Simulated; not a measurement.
# InSe2: what a guessed cell relaxes into, part 3 of 3

The task: take a trial cell of InSe2 to zero force and stress.

DFT PBE, scalar-relativistic, plane waves, PAW. Earlier steps stand in the parts before.

**4. Variant: ecutwfc 350 eV, xc rpbe, chi_scale 0.0**

Input file input.yaml:

```yaml
crystal:
  lattice:
    - [3.8873932794, 0.0, 0.0]
    - [0.0, 3.8873932794, 0.0]
    - [0.0, 0.0, 9.7325350065]
  atoms:
    - { symbol: In, position: [0.0, 0.5, 0.7035851601] }
    - { symbol: In, position: [0.5, 0.0, 0.2964148399] }
    - { symbol: Se, position: [0.0, 0.5, 0.3657877573] }
    - { symbol: Se, position: [0.5, 0.0, 0.6342122427] }
    - { symbol: Se, position: [0.0, 0.0, 0.0] }
    - { symbol: Se, position: [0.5, 0.5, 0.0] }
basis:
  ecutwfc: "350 eV"
kpoints:
  mp_grid: { grid: [10, 10, 4] }
hamiltonian:
  xc: rpbe
scf:
  occupations: { method: gaussian, width: 0.1 }
  initial_density: { chi_scale: 0.0 }
output:
  forces: true
  eigenvalues: true
  stress: true
```

Command:

```
$ dft run input.yaml --threads 1 --pin off --max-ram 2560MiB --backend cpu --events-out ev --progress --plain --runs-dir out
```

Output (excerpt; [...] marks lines left out):

```text
Warning: basis.ecutwfc = 350 eV is below the records' recommended 420 eV, and the density's cutoff is lower with it unless basis.ecutrho_ratio is high enough to keep the records' density cutoff: compare with a run at a higher cutoff
Warning: RAYON_NUM_THREADS=1 ignored (pool sized by the plan → 1); use --threads N
[...]
Pseudopotentials: kind: paw
Pseudopotential: In, paw, valence charge 13, recommended cutoff 420 eV (normal), In.paw
Pseudopotential: Se, paw, valence charge 16, recommended cutoff 420 eV (normal), Se.paw
Functional definition: RPBE
[...]
--- Forces (eV/Å), atoms counted from 1 ---
  atom   1  In     0.00000000     0.00000000     0.04555123
  atom   2  In     0.00000000     0.00000000    -0.04555123
  atom   3  Se     0.00000000     0.00000000     0.00767171
  atom   4  Se     0.00000000     0.00000000    -0.00767171
  atom   5  Se     0.00000000     0.00000000    -0.00000000
  atom   6  Se     0.00000000     0.00000000    -0.00000000
[...]
--- Stress (GPa, compression-positive) ---
        1.982342       0.000000       0.000000
        0.000000       1.982342       0.000000
        0.000000       0.000000       1.545857
  P = ⅓ Tr σ = 1.8368 GPa (18.368 kbar)
--- Band table (eV; the first three rows and the last of 63) ---
[...]
```

It took 14 s on 1 thread of Intel Xeon 6975P-C (Granite Rapids), shared host; peak memory 0.57 GiB.

```tsv
run	ending	energy change	pressure (GPa)	gap (eV)	force (eV/Å)	cycles	time
step 3	converged	-	0.0	0.00	0.00	-	1.7 min
variant	converged	not comparable	1.8	0.00	0.05	11	14 s
```

Total energies don't compare across a change of functional; the pressure goes from 0.0 to 1.8 GPa and the largest force goes from 0.00 to 0.05 eV/Å. The cutoff changed too. The cutoff is under what these potentials recommend, as the log warns, so basis error is mixed in.

**5. Summary of results**

The summary covers parts 1 to 3. Changes of volume or cell count from the first structure of part 1.

| quantity | value |
| --- | --- |
| symmetry at the end (tolerance 0.05 Å) | space group P4/nmm (No. 129) |
| conventional cell | a = 3.887 Å, b = 3.887 Å, c = 9.733 Å, α = 90.00°, β = 90.00°, γ = 90.00° |
| volume | 24.51 Å³/atom |
| energy over the elements | -0.19 eV/atom |
| gap on the mesh | none (metal) |

In words: The space group P4/nmm (No. 129) is kept, and the volume per atom grows by 0.7 % from the first guess. It lies below the elements, which doesn't yet make it stable: competing phases were not computed in this session. No finished test with a distortion of lower symmetry is shown, so the end may be a saddle point. The final runs have no spin polarisation, so no magnetic state was tried and one may lie lower.
